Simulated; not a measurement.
Program: an electronic-structure code.

input.yaml

```yaml
accuracy: low
crystal:
  lattice:
    - [5.75376, 0.0, 0.0]
    - [-2.87688, 4.982902, 0.0]
    - [0.0, 0.0, 18.226655]
  atoms:
    - { symbol: W, position: [0.0, 0.0, 0.0548647] }
    - { symbol: C, position: [0.3333333, 0.1666667, 0.1321628] }
    - { symbol: W, position: [0.0, 0.0, 0.2094608] }
    - { symbol: C, position: [0.3333333, 0.1666667, 0.2867589] }
    - { symbol: W, position: [0.0, 0.5, 0.0548647] }
    - { symbol: C, position: [0.3333333, 0.6666667, 0.1321628] }
    - { symbol: W, position: [0.0, 0.5, 0.2094608] }
    - { symbol: C, position: [0.3333333, 0.6666667, 0.2867589] }
    - { symbol: W, position: [0.5, 0.0, 0.0548647] }
    - { symbol: C, position: [0.8333333, 0.1666667, 0.1321628] }
    - { symbol: W, position: [0.5, 0.0, 0.2094608] }
    - { symbol: C, position: [0.8333333, 0.1666667, 0.2867589] }
    - { symbol: W, position: [0.5, 0.5, 0.0548647] }
    - { symbol: C, position: [0.8333333, 0.6666667, 0.1321628] }
    - { symbol: W, position: [0.5, 0.5, 0.2094608] }
    - { symbol: C, position: [0.8333333, 0.6666667, 0.2867589] }
    - { symbol: B, position: [0.0726123, 0.1594213, 0.4729589] }
    - { symbol: H, position: [0.182727, 0.3980028, 0.4827523] }
    - { symbol: H, position: [-0.1659638, 0.0309548, 0.4827523] }
    - { symbol: H, position: [0.2010737, 0.0493063, 0.4827523] }
basis:
  ecutwfc: 420.0
kpoints:
  mp_grid: { grid: [2, 2, 1] }
hamiltonian:
  xc: pbesol
  pseudopotentials: { kind: paw, paw: { folder: soft_1 } }
scf:
  occupations: { method: fermi_dirac, width: 0.002 }
  lower_state_search: "off"
  max_iter: 56
md:
  timestep: 0.5
  n_steps: 50
  ensemble: nve
  initial_velocities: zero
  seed: 127028
  initial_site_velocities:
    - { site: 16, velocity: [0.0, 0.0, -0.045742] }
    - { site: 17, velocity: [0.0, 0.0, -0.045742] }
    - { site: 18, velocity: [0.0, 0.0, -0.045742] }
    - { site: 19, velocity: [0.0, 0.0, -0.045742] }
  constraints: [{ sites: [0, 4, 8, 12] }]
```

Command:

```bash
$ dft run input.yaml --threads 2 --pin off --max-ram 5120MiB --backend cpu --events-out ev --progress --plain --runs-dir out
```

Problem. What happens?

Solution. The run did not converge.

```
[...]
Error: did not converge after 56 iterations: dr2 = 1.14e-6 (threshold 2.00e-8), under the density mixer `msr1`, which `scf.mixing.algorithm: auto` chose by the deck's other keys (type `scf.mixing.algorithm: msr1` to keep it); raise `scf.max_iter`, which need not help a stalled SCF, or adjust the mixing (`scf.mixing`) or, under a smearing, its width (`scf.occupations.width`, in either direction: another width is another result); this run sums exchange and correlation on more points than the …
```

Time and hardware: the PBEsol dynamics run behind this (20 atoms in its input) lasted 2.4 min of wall time on 2 threads of Arm Neoverse V2, with a peak memory of 1.1 GiB. The host was shared, and the program was a development build.
